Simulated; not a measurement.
# ScOF: a trial structure relaxed, part 2 of 3

Aim: relax a trial structure of ScOF and see where it ends.

DFT PBE, scalar-relativistic, plane waves, PAW. The steps go on from the part before.

### 4 Coarse relaxation

File input.yaml:

```yaml
crystal:
  lattice:
    - [3.63786425, 0.0, 0.0]
    - [-1.81893213, 3.15048286, 0.0]
    - [0.0, 0.0, 3.71150943]
  atoms:
    - { symbol: Sc, position: [0.0, 0.0, 0.0] }
    - { symbol: O, position: [0.33333333, 0.66666667, 0.5], spin: 1.0 }
    - { symbol: F, position: [0.66666667, 0.33333333, 0.5], spin: 1.0 }
basis:
  ecutwfc: 420
kpoints:
  mp_grid: { grid: [6, 6, 6] }
hamiltonian:
  xc: pbe
scf:
  occupations: { method: gaussian, width: 0.1 }
  lower_state_search: "off"
output:
  forces: true
  stress: true
  eigenvalues: true
  populations: true
magnetization:
  spin_polarized: true
relax:
  adjacent_minimum: "off"
  f_tol: 0.04
  max_steps: 70
  cell: { stress_tol: 0.4 }
```

On the command line:

```bash
$ dft run input.yaml --threads 1 --pin off --max-ram 2560MiB --backend cpu --events-out ev --progress --plain --runs-dir out
```

Log:

```text
Warning: RAYON_NUM_THREADS=1 ignored (pool sized by the plan → 1); use --threads N
Engine: dft, aarch64-unknown-linux-gnu
Pseudopotentials: kind: paw
Pseudopotential: Sc, paw, valence charge 11, recommended cutoff 420 eV (normal), Sc.paw
Pseudopotential: O, paw, valence charge 6, recommended cutoff 420 eV (normal), O.paw
Pseudopotential: F, paw, valence charge 7, recommended cutoff 420 eV (normal), F.paw
Functional definition: PBE
  parameter kappa = 0.804
  parameter beta = 0.06672455060314922
  exchange = pbe_x(kappa = kappa, mu = beta*pi^2/3)
  correlation = pbe_c(beta = beta)
Crystal: 3 atoms, lattice volume = 42.538 Å³
Basis set: ecut = 420 eV, 829 PW (Γ), exchange–correlation on 50×50×50 points (8 copies of the dense FFT grid, shifted against one another)
Bands: 17, of which v1, the nominal top of the filled ones, is band 12 counted from 1 (11 counted from 0)
Symmetry: 12 space group operations
Space group: P-6m2 (ITA 187), of the structure as read, at distance tolerance 3.5e-5 Å
Magnetic group: BNS 187.209 (UNI 1439), of the structure as read, at distance tolerance 3.5e-5 Å
k-points: 28 of 216 (time reversal used)
Non-local potential: Sc, projectors of the file, l = 0: 3, l = 1: 2, l = 2: 3, l = 3: 1
Non-local potential: O, projectors of the file, l = 0: 2, l = 1: 2, l = 2: 1
Non-local potential: F, projectors of the file, l = 0: 2, l = 1: 2, l = 2: 1
PAW form: soft (Blöchl's): semilocal exchange-correlation on the pseudo side does not see the compensation charge
PAW one-centre angular grid: Sc, 590 points (default); XC on 64 Gauss nodes
PAW one-centre angular grid: O, 110 points (default); XC on 64 Gauss nodes
PAW one-centre angular grid: F, 110 points (default); XC on 64 Gauss nodes
Initial density: superposition of atomic densities (chi_scale 0.1, normalization cell, long waves kept (reshape's long-wave potential 0.01 eV rms))
Starting moments: Σ|m| = 2 μB on 2 of 3 sites
Initial wavefunctions: pseudopotential atomic-orbital guess
Functional: x = pbe(κ = 0.804, μ = 0.2195149727645171), c = pbe(β = 0.06672455060314922)
SCF iter   1: F=—  HF=-3518.878144 eV  |F-HF|=—  |Δ(HF+E_count)|=         —  Δρ=3.08e-1 (↑3.08e-1 ↓2.54e-1)  dr2=1.85e2  dr2_m=4.92e-1  M=1.081 μB ∫|m|=1.132 μB  β_m=0.30  ethr=3.10e-3  ⟨swp⟩=4.7  Hψ=4353  notcnv=0
preconditioner: auto → none  [metal: Δε(μ)=0.009 eV  Ē_g=6.880 eV  σ=0.100 eV  W_gap=0.05  n_scr=8 (ndim 8)  ℏωp=22.8 eV  f_vac=0.000  D(μ)=7.68/eV (n_scr^D=144)  sad-step TF]
SCF iter   2: F=—  HF=-3513.896904 eV  |F-HF|=—  |Δ(HF+E_count)|=    4.98e0  Δρ=1.72e-1 (↑7.96e-2 ↓1.72e-1)  dr2=2.27e1  dr2_m=1.29e0  M=0.000 μB ∫|m|=0.335 μB  β_m=0.30  ethr=3.10e-3  ⟨swp⟩=3.9  Hψ=3092  notcnv=0  defer=3
SCF iter   3: F=—  HF=-3510.740788 eV  |F-HF|=—  |Δ(HF+E_count)|=    3.16e0  Δρ=9.46e-2 (↑4.91e-2 ↓9.46e-2)  dr2=6.80e0  dr2_m=5.28e-1  M=0.070 μB ∫|m|=0.425 μB  β_m=0.30  ethr=3.10e-3  ⟨swp⟩=2.0  Hψ=2073  notcnv=0  defer=56
SCF iter   4: F=—  HF=-3509.958493 eV  |F-HF|=—  |Δ(HF+E_count)|=   7.82e-1  Δρ=6.01e-2 (↑2.93e-2 ↓6.01e-2)  dr2=3.49e0  dr2_m=2.48e-1  M=0.097 μB ∫|m|=0.394 μB  β_m=0.30  ethr=3.10e-3  ⟨swp⟩=2.4  Hψ=1852  notcnv=0  defer=48
SCF iter   5: F=—  HF=-3509.630892 eV  |F-HF|=—  |Δ(HF+E_count)|=   3.28e-1  Δρ=1.96e-2 (↑1.57e-2 ↓1.96e-2)  dr2=3.68e-1  dr2_m=3.95e-2  M=0.363 μB ∫|m|=0.622 μB  β_m=0.30  ethr=3.10e-3  ⟨swp⟩=2.3  Hψ=1725  notcnv=0  defer=42
SCF iter   6: F=—  HF=-3509.611521 eV  |F-HF|=—  |Δ(HF+E_count)|=   1.94e-2  Δρ=1.81e-2 (↑1.20e-2 ↓1.81e-2)  dr2=4.48e-1  dr2_m=2.52e-2  M=0.307 μB ∫|m|=0.571 μB  β_m=0.30  ethr=1.53e-3  ⟨swp⟩=2.0  Hψ=1372  notcnv=0  defer=42
SCF iter   7: F=—  HF=-3509.612741 eV  |F-HF|=—  |Δ(HF+E_count)|=   1.22e-3  Δρ=1.25e-2 (↑8.95e-3 ↓1.25e-2)  dr2=2.38e-1  dr2_m=1.07e-2  M=0.417 μB ∫|m|=0.671 μB  β_m=0.30  ethr=1.53e-3  ⟨swp⟩=2.3  Hψ=1640  notcnv=0  defer=32
Mixer restart at iter 7: flushing history
spin-set hold released at iteration 7 (site moments contracting): the magnetisation degrees of freedom join the quasi-Newton model from the next iteration; the mixer history was flushed
SCF iter   8: F=—  HF=-3509.699985 eV  |F-HF|=—  |Δ(HF+E_count)|=   8.72e-2  Δρ=3.04e-2 (↑1.78e-2 ↓3.04e-2)  dr2=1.30e0  dr2_m=2.81e-2  M=0.201 μB ∫|m|=0.488 μB  β_m=0.16  ethr=9.91e-4  ⟨swp⟩=2.8  Hψ=1652  notcnv=0  defer=32  recentre
SCF iter   9: F=—  HF=-3509.592471 eV  |F-HF|=—  |Δ(HF+E_count)|=   1.08e-1  Δρ=5.63e-3 (↑4.05e-3 ↓5.63e-3)  dr2=1.26e-2  dr2_m=7.17e-3  M=0.395 μB ∫|m|=0.666 μB  β_m=0.29  ethr=9.91e-4  ⟨swp⟩=2.2  Hψ=1545  notcnv=0  defer=33
SCF iter  10: F=—  HF=-3509.593759 eV  |F-HF|=—  |Δ(HF+E_count)|=   1.29e-3  Δρ=3.56e-3 (↑2.22e-3 ↓3.56e-3)  dr2=4.69e-3  dr2_m=2.60e-3  M=0.387 μB ∫|m|=0.683 μB  β_m=0.35  ethr=5.27e-5  ⟨swp⟩=2.6  Hψ=1614  notcnv=0  defer=30
SCF iter  11: F=—  HF=-3509.595060 eV  |F-HF|=—  |Δ(HF+E_count)|=   1.30e-3  Δρ=1.53e-3 (↑1.53e-3 ↓1.36e-3)  dr2=1.06e-3  dr2_m=4.80e-4  M=0.376 μB ∫|m|=0.700 μB  β_m=0.32  ethr=1.96e-5  ⟨swp⟩=2.3  Hψ=1314  notcnv=0  defer=30
SCF iter  12: F=—  HF=-3509.595173 eV  |F-HF|=—  |Δ(HF+E_count)|=   1.13e-4  Δρ=8.94e-4 (↑8.94e-4 ↓5.54e-4)  dr2=2.02e-4  dr2_m=1.80e-4  M=0.370 μB ∫|m|=0.708 μB  β_m=0.36  ethr=4.43e-6  ⟨swp⟩=2.0  Hψ=1269  notcnv=0  defer=29
SCF iter  13: F=—  HF=-3509.595307 eV  |F-HF|=—  |Δ(HF+E_count)|=   1.34e-4  Δρ=5.94e-4 (↑5.94e-4 ↓5.24e-4)  dr2=9.15e-6  dr2_m=1.18e-4  M=0.365 μB ∫|m|=0.725 μB  β_m=0.64  ethr=8.41e-7  ⟨swp⟩=2.0  Hψ=1327  notcnv=0  defer=29
SCF iter  14: F=—  HF=-3509.595539 eV  |F-HF|=—  |Δ(HF+E_count)|=   2.32e-4  Δρ=3.79e-4 (↑1.71e-4 ↓3.79e-4)  dr2=4.16e-5  dr2_m=2.52e-5  M=0.351 μB ∫|m|=0.764 μB  β_m=0.72  ethr=3.81e-8  ⟨swp⟩=2.8  Hψ=1726  notcnv=0  defer=29
SCF iter  15: F=—  HF=-3509.595581 eV  |F-HF|=—  |Δ(HF+E_count)|=   4.17e-5  Δρ=1.41e-4 (↑1.41e-4 ↓1.21e-4)  dr2=1.97e-6  dr2_m=6.26e-6  M=0.346 μB ∫|m|=0.774 μB  β_m=0.86  ethr=3.81e-8  ⟨swp⟩=2.1  Hψ=1478  notcnv=0  defer=29
SCF iter  16: F=—  HF=-3509.595588 eV  |F-HF|=—  |Δ(HF+E_count)|=   6.93e-6  Δρ=7.69e-5 (↑7.69e-5 ↓5.22e-5)  dr2=6.84e-7  dr2_m=1.56e-6  M=0.344 μB ∫|m|=0.780 μB  β_m=0.93  ethr=8.22e-9  ⟨swp⟩=2.1  Hψ=1560  notcnv=0  defer=29
SCF iter  17: F=—  HF=-3509.595589 eV  |F-HF|=—  |Δ(HF+E_count)|=   1.28e-6  Δρ=2.07e-5 (↑1.71e-5 ↓2.07e-5)  dr2=3.12e-7  dr2_m=7.52e-8  M=0.343 μB ∫|m|=0.785 μB  β_m=0.94  ethr=2.85e-9  ⟨swp⟩=2.3  Hψ=1576  notcnv=0  defer=29
SCF iter  18: F=—  HF=-3509.595589 eV  |F-HF|=—  |Δ(HF+E_count)|=   1.19e-7  Δρ=1.37e-5 (↑1.11e-5 ↓1.37e-5)  dr2=2.35e-7  dr2_m=1.21e-8  M=0.343 μB ∫|m|=0.784 μB  β_m=0.83  ethr=1.30e-9  ⟨swp⟩=2.3  Hψ=1400  notcnv=0  defer=29
iter 19 did not close the SCF: its close was put off for a magnetic moment that had not settled (scf_convergence_deferred on its scf_iter line)
SCF iter  19: F=-3509.595589 eV  HF=-3509.595589 eV  |F-HF|=2.13e-8  |Δ(HF+E_count)|=   1.09e-8  Δρ=5.47e-6 (↑5.47e-6 ↓4.58e-6)  dr2=2.83e-8  dr2_m=3.46e-9  M=0.343 μB ∫|m|=0.784 μB  β_m=0.69  ethr=4.17e-10  ⟨swp⟩=4.3  Hψ=3529  notcnv=0
iter 20 did not close the SCF: its close was put off for a magnetic moment that had not settled (scf_convergence_deferred on its scf_iter line)
SCF iter  20: F=-3509.595589 eV  HF=-3509.595589 eV  |F-HF|=2.97e-10  |Δ(HF+E_count)|=   4.58e-9  Δρ=2.11e-6 (↑1.96e-6 ↓2.11e-6)  dr2=1.62e-9  dr2_m=1.06e-9  M=0.343 μB ∫|m|=0.784 μB  β_m=0.78  ethr=1.18e-10  ⟨swp⟩=1.7  Hψ=2707  notcnv=0
SCF iter  21: F=-3509.595589 eV  HF=-3509.595589 eV  |F-HF|=2.20e-10  |Δ(HF+E_count)|=   3.44e-9  Δρ=9.82e-7 (↑9.82e-7 ↓6.82e-7)  dr2=1.64e-10  dr2_m=2.14e-10  M=0.343 μB ∫|m|=0.784 μB  ethr=6.74e-12  ⟨swp⟩=1.0  Hψ=2680  notcnv=0
SCF 1 converged in 21 iterations: F = -3509.595589 eV  dr2 = 1.64e-10
relax step   1: F+E_penalty+E_count = -3509.59558946 eV  Δ(F+E_penalty+E_count) = +0.000e0 eV  max|allowed force component| = 1.110e-16 eV/Å  Δτ_max = 0.0000 Å  P = -11.881 GPa  Ω = 42.538 Å³  (21 SCF iters, dr2 threshold 1.00e-7 eV, accepted)
[... from here on, the SCF cycles and remarks between the steps are left out ...]
relax step   2: F+E_penalty+E_count = -3510.34133358 eV  Δ(F+E_penalty+E_count) = -7.457e-1 eV  max|allowed force component| = 2.313e-16 eV/Å  Δτ_max = 0.0000 Å  P = -12.909 GPa  Ω = 41.098 Å³  energy of the carried Pulay correction = +4.871e-3 eV  (16 SCF iters, dr2 threshold 3.00e-7 eV, accepted)
relax step   3: F+E_penalty+E_count = -3511.08916900 eV  Δ(F+E_penalty+E_count) = -7.478e-1 eV  max|allowed force component| = 1.912e-16 eV/Å  Δτ_max = 0.0000 Å  P = -13.572 GPa  Ω = 39.533 Å³  energy of the carried Pulay correction = +1.044e-2 eV  (16 SCF iters, dr2 threshold 3.00e-7 eV, accepted)
relax step   4: F+E_penalty+E_count = -3511.72725277 eV  Δ(F+E_penalty+E_count) = -6.381e-1 eV  max|allowed force component| = 8.018e-17 eV/Å  Δτ_max = 0.0000 Å  P = -12.941 GPa  Ω = 37.628 Å³  energy of the carried Pulay correction = +1.767e-2 eV  (11 SCF iters, dr2 threshold 3.00e-7 eV, accepted)
relax step   5: F+E_penalty+E_count = -3512.20361499 eV  Δ(F+E_penalty+E_count) = -4.764e-1 eV  max|allowed force component| = 6.785e-17 eV/Å  Δτ_max = 0.0000 Å  P = -10.393 GPa  Ω = 35.432 Å³  energy of the carried Pulay correction = +2.656e-2 eV  (11 SCF iters, dr2 threshold 3.00e-7 eV, accepted)
relax step   6: F+E_penalty+E_count = -3512.46706011 eV  Δ(F+E_penalty+E_count) = -2.634e-1 eV  max|allowed force component| = 1.480e-16 eV/Å  Δτ_max = 0.0000 Å  P = -4.224 GPa  Ω = 32.804 Å³  energy of the carried Pulay correction = +3.804e-2 eV  (13 SCF iters, dr2 threshold 3.00e-7 eV, accepted)
relax step   7: F+E_penalty+E_count = -3512.49533539 eV  Δ(F+E_penalty+E_count) = -2.828e-2 eV  max|allowed force component| = 9.560e-17 eV/Å  Δτ_max = 0.0000 Å  P = +2.037 GPa  Ω = 31.165 Å³  energy of the carried Pulay correction = +4.572e-2 eV  (14 SCF iters, dr2 threshold 3.00e-7 eV, accepted)
relax step   8: F+E_penalty+E_count = -3512.49575361 eV  Δ(F+E_penalty+E_count) = -4.182e-4 eV  max|allowed force component| = 1.141e-16 eV/Å  Δτ_max = 0.0000 Å  P = -0.219 GPa  Ω = 31.662 Å³  energy of the carried Pulay correction = +4.333e-2 eV  (12 SCF iters, dr2 threshold 3.00e-7 eV, accepted)
relax step   9: F+E_penalty+E_count = -3512.48811684 eV  Δ(F+E_penalty+E_count) = +7.637e-3 eV  max|allowed force component| = 4.626e-17 eV/Å  Δτ_max = 0.0000 Å  P = -0.754 GPa  Ω = 31.662 Å³  stress off target by 8.05e-1 GPa  SCF on the basis re-selected at this cell (its energy is not comparable with the rows above)  (7 SCF iters)
relax step  10: F+E_penalty+E_count = -3512.48927517 eV  Δ(F+E_penalty+E_count) = -1.158e-3 eV  max|allowed force component| = 8.327e-17 eV/Å  Δτ_max = 0.0000 Å  P = +0.015 GPa  Ω = 31.495 Å³  energy of the carried Pulay correction = +7.748e-4 eV  (11 SCF iters, dr2 threshold 3.00e-7 eV, accepted)
relax step  11: F+E_penalty+E_count = -3512.48854092 eV  Δ(F+E_penalty+E_count) = +7.342e-4 eV  max|allowed force component| = 9.560e-17 eV/Å  Δτ_max = 0.0000 Å  P = -0.026 GPa  Ω = 31.495 Å³  stress off target by 3.12e-2 GPa  SCF on the basis re-selected at this cell (its energy is not comparable with the rows above)  (8 SCF iters)
basis re-selected at this cell: Δ(F+E_penalty+E_count) = +7.342e-4 eV, ΔP = -0.042 GPa vs the last step (what re-selecting the basis moved, of the pressure what is left beyond the Pulay correction that the steps carried, after the strain that the cell walked since its last selection, with what the two solves' SCF thresholds leave and, on support functions, any second-order correction that the steps lacked; it is no measure of the basis error at this ecutwfc). This SCF's stress stands 3.12e-2 GPa from its target on what of the cell is left free (relax.cell.stress_tol is 4.00e-1 GPa) and its largest allowed force component is 9.56e-17 eV/Å (relax.f_tol is 4.00e-2 eV/Å): within both
SCF converged after 8 iterations
Magnetization: -0.0000 μB (12.0000 up, 12.0000 down)
Absolute magnetization: 0.0001 μB (∫|ρ↑−ρ↓|, with the PAW one-centre terms)
Spin contamination: 0.0000 ħ² per cell (⟨S²⟩ above its minimum at these occupations)
Per-site moments (μB) at R_I (Å): [(-2.9226266851387678e-5, 1.0355441292544867), (1.2808067080494745e-5, 0.868325563570928), (3.456788669971691e-6, 0.868325563570928)]
Free energy (F): -3512.488541 eV
Harris-Foulkes:  -3512.488541 eV  (|F-HF|=2.32e-11)
Internal energy: -3512.481940 eV  (E = F + TS)
E sigma→0 (E₀):  -3512.485240 eV
Entropy (-TS):   -0.006601 eV (-2.200 meV/atom)
Fermi energy:    10.811749 eV
--- Per-component energies (eV) ---
  E_band       = -137.007395
  E_kinetic    = 642.094128
  E_local      = -1358.623294  (includes V_loc(G=0)·N_el)
  E_nonlocal   = 201.451411
  E_hartree    = 460.152487
  E_xc         = -259.153504
  E_vxc        = -327.298794  (∫ρ·V_xc dr)
  E_paw        = -1311.969138  (= ΣΔE_a)
  E_vpaw       = -214.940214  (= ΣTr[D̂ρ^β])
  E_aug_tail   = 0.004373  (compensation charges beyond the density's cutoff)
  E_ewald      = -1886.438401
  E_smearing   = -0.006601  (= −TS)
  E_closure    = -0.000000  (closes the sum)
  Σ components = -3512.488541   (vs F -3512.488541, Δ=0.00e0)
--- Forces (eV/Å), atoms counted from 1 ---
  atom   1  Sc    -0.00000000    -0.00000000     0.00000000
  atom   2  O     -0.00000000    -0.00000000     0.00000000
  atom   3  F      0.00000000     0.00000000    -0.00000000
  max |Σ_I F_I| component: 4.63e-17 eV/Å
--- Stress (GPa, compression-positive) ---
       -0.031200       0.000000       0.000000
       -0.000000      -0.031200      -0.000000
        0.000000      -0.000000      -0.017085
  P = ⅓ Tr σ = -0.0265 GPa (-0.265 kbar)
--- Band table (eV; the first three rows and the last of 56) ---
  k-point 0 ↑: bands = ["-39.4365", "-17.8652", "-17.8652", "-17.6068", "-12.9575", "-5.7299", "4.7212", "4.7212", "6.6741", "9.3388", "9.3388", "10.1471", "10.5783", "14.2294", "14.2294", "14.2973", "14.2973"]
  k-point 1 ↑: bands = ["-39.4013", "-17.8771", "-17.8366", "-17.8366", "-12.8266", "-5.5806", "4.8967", "4.8967", "5.8057", "9.1039", "9.1039", "9.6584", "11.2979", "13.7818", "13.7818", "14.3658", "14.3658"]
  k-point 2 ↑: bands = ["-39.3300", "-18.3837", "-17.7789", "-17.7789", "-12.5754", "-5.2573", "4.3369", "5.2684", "5.2684", "8.5522", "8.6768", "8.6768", "13.1009", "13.1009", "13.6390", "14.2826", "14.2826"]
  k-point 27 ↓: bands = ["-39.2844", "-18.5218", "-17.8133", "-17.8126", "-12.4177", "-5.8157", "4.6155", "4.7130", "6.2591", "6.9469", "8.0441", "11.1190", "13.3826", "14.0875", "14.2590", "14.4348", "14.4682"]
--- Relaxed structure (9 steps of the walk, 9 accepted, 2 SCFs on fresh bases) ---
  F+E_penalty+E_count = -3512.48854092 eV   max|allowed force component| = 9.560e-17 eV/Å   (the final SCF, on the basis selected at the relaxed cell)
  cell:  # Å, volume = 31.4946 Å³
    - [3.646021802704793, 2.893224586940742e-9, 0.0]
    - [-1.8230109038580027, 3.157547502447673, 0.0]
    - [0.0, 0.0, 2.7356901076581774]
  atoms:
    - { symbol: Sc, position: [-6.948661379088017e-34, -1.8678996804756746e-34, 0.0] }
    - { symbol: O, position: [0.3333333333333333, 0.6666666666666666, 0.5000000000000001] }
    - { symbol: F, position: [0.6666666666666667, 0.33333333333333337, 0.5000000000000001] }
--- Löwdin populations: 3 sites ---
  site symbol       q [e]    m [muB]
     0     Sc      9.8035    -0.0000
     1      O      6.6597     0.0000
     2      F      7.4483     0.0000
  spilling = 0.003687 (of n_electrons = 24.000000)
```

Run time: 67 s. Hardware: 1 thread of Arm Neoverse V2, shared host; peak memory 0.33 GiB.

Step by step:

```csv
step,E - E(step 1) (eV/cell),largest force component (eV/Å),pressure (GPa),volume (Å³)
1,0.0000,0.0000,-11.88,42.54
2,-0.7457,0.0000,-12.91,41.10
3,-1.4936,0.0000,-13.57,39.53
4,-2.1317,0.0000,-12.94,37.63
5,-2.6080,0.0000,-10.39,35.43
6,-2.8715,0.0000,-4.22,32.80
7,-2.8997,0.0000,2.04,31.17
8,-2.9002,0.0000,-0.22,31.66
9,-2.8925,0.0000,-0.75,31.66
10,-2.8937,0.0000,0.02,31.49
11,-2.8930,0.0000,-0.03,31.49
```

Step 1 is the start. Steps 9, 11 each repeat the geometry before them on a plane-wave basis chosen anew, so the energy can jump there without any move.

|  | before | after | change |
| --- | --- | --- | --- |
| a (Å) | 3.638 | 3.646 | +0.2 % |
| b (Å) | 3.638 | 3.646 | +0.2 % |
| c (Å) | 3.712 | 2.736 | -26.3 % |
| volume (Å³/atom) | 14.18 | 10.50 | -26.0 % |
| shortest distance (Å) | 2.100 | 2.105 | +0.2 % |
| space group (0.01 Å) | P-6m2 | P-6m2 | same |

Forces and stress were held to the start's 12 operations: a distortion of lower symmetry was not tested.

Site by site:

```tsv
atom	Löwdin electrons
Sc1	9.80
O2	6.66
F3	7.45
```

(Continued in part 3 of 3.)
